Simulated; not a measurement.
# TiAl: a listed cell, distorted in several ways, part 2 of 2

Aim: see how energy, forces, stress and gap of TiAl answer to random distortions, further strains and shifts, swapped elements, distortions that keep the symmetry, other functionals. Nothing is relaxed unless a step says so.

DFT PBE, scalar-relativistic, plane waves, PAW. The steps go on from the part before.

## (6) Functional and cell changed: r2SCAN

What differs from the listed cell: strain xx, yy, zz, yz, xz, xy = -3.3, -3.3, -3.3, +0.0, +0.0, +0.0 %.

input.yaml

```yaml
crystal:
  lattice:
    - [2.742874656, 0.0, 0.0]
    - [0.0, 2.742874656, 0.0]
    - [0.0, 0.0, 3.924013152]
  atoms:
    - { symbol: Ti, position: [0.0, 0.0, 0.0] }
    - { symbol: Al, position: [0.5, 0.5, 0.5] }
basis:
  ecutwfc: 500
kpoints:
  mp_grid: { grid: [14, 14, 10] }
hamiltonian:
  xc: r2scan
scf:
  occupations: { method: gaussian, width: 0.1 }
output:
  forces: true
  stress: true
  eigenvalues: true
```

The run is started by

```console
$ dft run input.yaml --threads 1 --pin off --max-ram 1331MiB --backend cpu --events-out ev --progress --plain --runs-dir out
```

Log, cut to the lines that bear on the results:

```text
Warning: RAYON_NUM_THREADS=1 ignored (pool sized by the plan → 1); use --threads N
[...]
Pseudopotentials: kind: paw
Pseudopotential: Ti, paw, valence charge 12, recommended cutoff 500 eV (meta_gga), Ti.paw
Pseudopotential: Al, paw, valence charge 3, recommended cutoff 500 eV (meta_gga), Al.paw
Functional definition: r2SCAN
[...]
Crystal: 2 atoms, lattice volume = 29.522 Å³
Basis set: ecut = 500 eV, 735 PW (Γ), exchange–correlation on 96×96×120 points (64 copies of the dense FFT grid, shifted against one another)
Bands: 12, of which v1, the nominal top of the filled ones, is band 8 counted from 1 (7 counted from 0)
Symmetry: 16 space group operations
Space group: P4/mmm (ITA 123), of the structure as read, at distance tolerance 3.1e-5 Å
k-points: 216 of 1960
[...]
SCF iter   1: F=—  HF=-3045.557566 eV  |F-HF|=—  |Δ(HF+E_count)|=         —  Δρ=1.10e-2  dr2=2.72e-2  dr2_τ=2.38e-2  ethr=1.77e-3  ⟨swp⟩=4.9  Hψ=13178  notcnv=0
[...]
SCF iter   7: F=-3045.597806 eV  HF=-3045.597806 eV  |F-HF|=3.23e-11  |Δ(HF+E_count)|=   9.36e-8  Δρ=2.16e-6  dr2=9.02e-10  dr2_τ=2.12e-10  ethr=5.57e-10  ⟨swp⟩=2.1  Hψ=9384  notcnv=0
[...]
SCF converged after 7 iterations
Free energy (F): -3045.597806 eV
[...]
E sigma→0 (E₀):  -3045.594222 eV
Entropy (-TS):   -0.007168 eV (-3.584 meV/atom)
Fermi energy:    12.266275 eV
[...]
--- Forces (eV/Å), atoms counted from 1 ---
  atom   1  Ti    -0.00000000     0.00000000     0.00000000
  atom   2  Al     0.00000000    -0.00000000    -0.00000000
[...]
--- Stress (GPa, compression-positive) ---
       11.552906       0.000000       0.000000
        0.000000      11.552906       0.000000
        0.000000       0.000000      12.741657
  P = ⅓ Tr σ = 11.9492 GPa (119.492 kbar)
--- Band table (eV; the first three rows and the last of 216) ---
  k-point 0: bands = ["-46.5123", "-21.8842", "-21.3379", "-21.3379", "2.2290", "10.1139", "11.1618", "11.9826", "14.8529", "14.8529", "16.3123", "19.6584"]
[...]
```

It took 23 s on 1 thread of an x86-64 CPU, shared host; peak memory 0.46 GiB.

## (7) One element swapped, cell strained: Ti → Zn, first probe

What differs from the listed cell: Zn takes all sites of Ti, and lengths are scaled by 0.919 as a first guess of the size; strain xx, yy, zz, yz, xz, xy = -2.4, -2.4, -0.9, +0.0, +0.0, +0.0 %.

input.yaml

```yaml
crystal:
  lattice:
    - [2.5451405735, 0.0, 0.0]
    - [0.0, 2.5451405735, 0.0]
    - [0.0, 0.0, 3.6970769314]
  atoms:
    - { symbol: Zn, position: [0.0, 0.0, 0.0] }
    - { symbol: Al, position: [0.5, 0.5, 0.5] }
basis:
  ecutwfc: 420
kpoints:
  mp_grid: { grid: [8, 8, 6] }
hamiltonian:
  xc: pbe
scf:
  occupations: { method: gaussian, width: 0.1 }
output:
  forces: true
  stress: true
  eigenvalues: true
```

The run is started by

```console
$ dft run input.yaml --threads 1 --pin off --max-ram 1331MiB --backend cpu --events-out ev --progress --plain --runs-dir out
```

Log, cut to the lines that bear on the results:

```text
Warning: RAYON_NUM_THREADS=1 ignored (pool sized by the plan → 1); use --threads N
[...]
[... 1 set-up line as earlier in the session ...]
Pseudopotential: Zn, paw, valence charge 12, recommended cutoff 420 eV (normal), Zn.paw
[... 2 set-up lines as earlier in the session ...]
[...]
Crystal: 2 atoms, lattice volume = 23.949 Å³
Basis set: ecut = 420 eV, 489 PW (Γ), exchange–correlation on 36×36×50 points (8 copies of the dense FFT grid, shifted against one another)
Bands: 12, of which v1, the nominal top of the filled ones, is band 8 counted from 1 (7 counted from 0)
[... 1 set-up line as earlier in the session ...]
Space group: P4/mmm (ITA 123), of the structure as read, at distance tolerance 2.9e-5 Å
k-points: 60 of 384
[...]
SCF iter   1: F=—  HF=-3855.667325 eV  |F-HF|=—  |Δ(HF+E_count)|=         —  Δρ=2.89e-3  dr2=3.00e-3  ethr=1.77e-3  ⟨swp⟩=5.0  Hψ=4202  notcnv=0
[...]
SCF iter   6: F=-3855.666773 eV  HF=-3855.666773 eV  |F-HF|=1.56e-10  |Δ(HF+E_count)|=   8.76e-8  Δρ=1.91e-6  dr2=3.77e-10  ethr=6.67e-10  ⟨swp⟩=4.5  Hψ=3180  notcnv=0
[...]
SCF converged after 6 iterations
Free energy (F): -3855.666773 eV
[...]
E sigma→0 (E₀):  -3855.665149 eV
Entropy (-TS):   -0.003247 eV (-1.624 meV/atom)
Fermi energy:    13.722096 eV
[...]
--- Forces (eV/Å), atoms counted from 1 ---
  atom   1  Zn    -0.00000000     0.00000000     0.00000000
  atom   2  Al     0.00000000    -0.00000000     0.00000000
[...]
--- Stress (GPa, compression-positive) ---
       43.996403       0.000000       0.000000
        0.000000      43.996403       0.000000
        0.000000       0.000000      38.464737
  P = ⅓ Tr σ = 42.1525 GPa (421.525 kbar)
--- Band table (eV; the first three rows and the last of 60) ---
  k-point 0: bands = ["0.4061", "4.4889", "4.5397", "5.5749", "5.5749", "5.8576", "10.3432", "13.5070", "21.5831", "22.1933", "22.1933", "27.7598"]
[...]
```

Wall time 2.6 s (1 thread of an x86-64 CPU, shared host); peak memory 0.31 GiB.

## (8) Substitution of an element, cell strained: Ti → Zn

input.yaml: that of step 7 with these lines changed.

```diff
@@ -11,3 +11,3 @@
 kpoints:
-  mp_grid: { grid: [8, 8, 6] }
+  mp_grid: { grid: [16, 16, 12] }
 hamiltonian:
@@ -20 +20,2 @@
   eigenvalues: true
+  populations: true
```

The run is started by

```console
$ dft run input.yaml --threads 1 --pin off --max-ram 1331MiB --backend cpu --events-out ev --progress --plain --runs-dir out
```

Log, cut to the lines that bear on the results:

```text
Warning: RAYON_NUM_THREADS=1 ignored (pool sized by the plan → 1); use --threads N
[...]
[... 4 set-up lines as earlier in the session ...]
[...]
Crystal: 2 atoms, lattice volume = 23.949 Å³
Basis set: ecut = 420 eV, 489 PW (Γ), exchange–correlation on 36×36×50 points (8 copies of the dense FFT grid, shifted against one another)
Bands: 12, of which v1, the nominal top of the filled ones, is band 8 counted from 1 (7 counted from 0)
[... 2 set-up lines as earlier in the session ...]
k-points: 315 of 3072
[...]
SCF iter   1: F=—  HF=-3855.662960 eV  |F-HF|=—  |Δ(HF+E_count)|=         —  Δρ=2.35e-3  dr2=2.11e-3  ethr=1.77e-3  ⟨swp⟩=5.0  Hψ=22117  notcnv=0
[...]
SCF iter   6: F=-3855.662708 eV  HF=-3855.662708 eV  |F-HF|=2.53e-8  |Δ(HF+E_count)|=   1.15e-7  Δρ=1.16e-5  dr2=2.77e-8  ethr=6.67e-10  ⟨swp⟩=5.8  Hψ=15606  notcnv=0
[...]
SCF converged after 6 iterations
Free energy (F): -3855.662708 eV
[...]
E sigma→0 (E₀):  -3855.661584 eV
Entropy (-TS):   -0.002246 eV (-1.123 meV/atom)
Fermi energy:    13.647618 eV
[...]
--- Forces (eV/Å), atoms counted from 1 ---
  atom   1  Zn    -0.00000000    -0.00000000     0.00000000
  atom   2  Al     0.00000000     0.00000000     0.00000000
[...]
--- Stress (GPa, compression-positive) ---
       44.831397       0.000000       0.000000
        0.000000      44.831397       0.000000
        0.000000       0.000000      36.095235
  P = ⅓ Tr σ = 41.9193 GPa (419.193 kbar)
--- Band table (eV; the first three rows and the last of 315) ---
  k-point 0: bands = ["0.4069", "4.4786", "4.5230", "5.5584", "5.5584", "5.8454", "10.3442", "13.5051", "21.5873", "22.1948", "22.1948", "27.7603"]
[...]
--- Löwdin populations: 2 sites ---
  site symbol       q [e]
     0     Zn     10.8159
     1     Al      3.9051
  spilling = 0.018600 (of n_electrons = 15.000000)
```

It took 13 s on 1 thread of an x86-64 CPU, shared host; peak memory 0.38 GiB.

Per atom:

| atom | Löwdin electrons |
| --- | --- |
| Zn1 | 10.82 |
| Al2 | 3.91 |

The Löwdin counts miss 0.28 of the 15 electrons, which the atomic orbitals do not span, so they are no charges.

## (9) A distortion that keeps the symmetry

What differs from the listed cell: strain xx, yy, zz, yz, xz, xy = -1.0, -1.0, -4.0, +0.0, +0.0, +0.0 %.

input.yaml

```yaml
crystal:
  lattice:
    - [2.807848826, 0.0, 0.0]
    - [0.0, 2.807848826, 0.0]
    - [0.0, 0.0, 3.895193542]
  atoms:
    - { symbol: Ti, position: [0.0, 0.0, 0.0] }
    - { symbol: Al, position: [0.5, 0.5, 0.5] }
basis:
  ecutwfc: 420
kpoints:
  mp_grid: { grid: [14, 14, 10] }
hamiltonian:
  xc: pbe
scf:
  occupations: { method: gaussian, width: 0.1 }
output:
  forces: true
  stress: true
  eigenvalues: true
```

The run is started by

```console
$ dft run input.yaml --threads 1 --pin off --max-ram 1331MiB --backend cpu --events-out ev --progress --plain --runs-dir out
```

Log, cut to the lines that bear on the results:

```text
Warning: RAYON_NUM_THREADS=1 ignored (pool sized by the plan → 1); use --threads N
[...]
[... 4 set-up lines as earlier in the session ...]
[...]
Crystal: 2 atoms, lattice volume = 30.710 Å³
Basis set: ecut = 420 eV, 609 PW (Γ), exchange–correlation on 40×40×54 points (8 copies of the dense FFT grid, shifted against one another)
Bands: 12, of which v1, the nominal top of the filled ones, is band 8 counted from 1 (7 counted from 0)
[... 2 set-up lines as earlier in the session ...]
k-points: 216 of 1960
[...]
SCF iter   1: F=—  HF=-3037.940016 eV  |F-HF|=—  |Δ(HF+E_count)|=         —  Δρ=3.58e-3  dr2=6.14e-3  ethr=1.77e-3  ⟨swp⟩=4.9  Hψ=13061  notcnv=0
[...]
SCF iter   6: F=-3037.938812 eV  HF=-3037.938812 eV  |F-HF|=8.59e-11  |Δ(HF+E_count)|=  5.75e-10  Δρ=2.03e-6  dr2=7.55e-10  ethr=1.13e-10  ⟨swp⟩=1.9  Hψ=8206  notcnv=0
[...]
SCF converged after 6 iterations
Free energy (F): -3037.938812 eV
[...]
E sigma→0 (E₀):  -3037.934289 eV
Entropy (-TS):   -0.009044 eV (-4.522 meV/atom)
Fermi energy:    11.739415 eV
[...]
--- Forces (eV/Å), atoms counted from 1 ---
  atom   1  Ti    -0.00000000     0.00000000     0.00000000
  atom   2  Al     0.00000000     0.00000000    -0.00000000
[...]
--- Stress (GPa, compression-positive) ---
        6.001436       0.000000       0.000000
        0.000000       6.001436       0.000000
        0.000000       0.000000       8.812249
  P = ⅓ Tr σ = 6.9384 GPa (69.384 kbar)
--- Band table (eV; the first three rows and the last of 216) ---
  k-point 0: bands = ["-44.7584", "-21.1662", "-20.7246", "-20.7246", "2.4628", "9.8348", "10.7912", "11.8423", "13.9460", "13.9460", "15.1185", "18.7470"]
[...]
```

Wall time 8.5 s (1 thread of an x86-64 CPU, shared host); peak memory 0.38 GiB.

## (10) Summary of results

What follows sums up all 2 parts.

| step | case | energy (meV/atom) | pressure (GPa) | largest force (eV/Å) | gap on the mesh (eV) |
| --- | --- | --- | --- | --- | --- |
| 2 | a change within a subgroup | +0.0 | -9.4 | 0.53 | 0.00 |
| 3 | a random distortion, cell strained | -84.6 | -6.8 | 0.53 | 0.00 |
| 4 | a change within a subgroup | -74.6* | -7.5 | 0.22 | 0.00 |
| 5 | a distortion of lower symmetry | +29.4 | -9.0 | 0.00 | 0.00 |
| 6 | functional and cell changed: r2SCAN | n/a | 11.9 | 0.00 | 0.00 |
| 8 | substitution of an element, cell strained: Ti → Zn | n/a | 41.9 | 0.00 | 0.00 |
| 9 | a distortion that keeps the symmetry | -108.6* | 6.9 | 0.00 | 0.00 |

Energies are counted from step 2, with the smearing taken to zero; a star marks another k mesh, which can shift energies by itself, so starred rows don't rank against the others. Other atoms or functionals have another zero of energy (n/a). A gap of 0.00 means none on the mesh at this level.

**Reading.** Among the distorted cells of the listed formula and level the largest force, 0.53 eV/Å, comes in step 2, shared by 2 atoms. The distorted cells of the listed formula and level show no gap on the mesh.
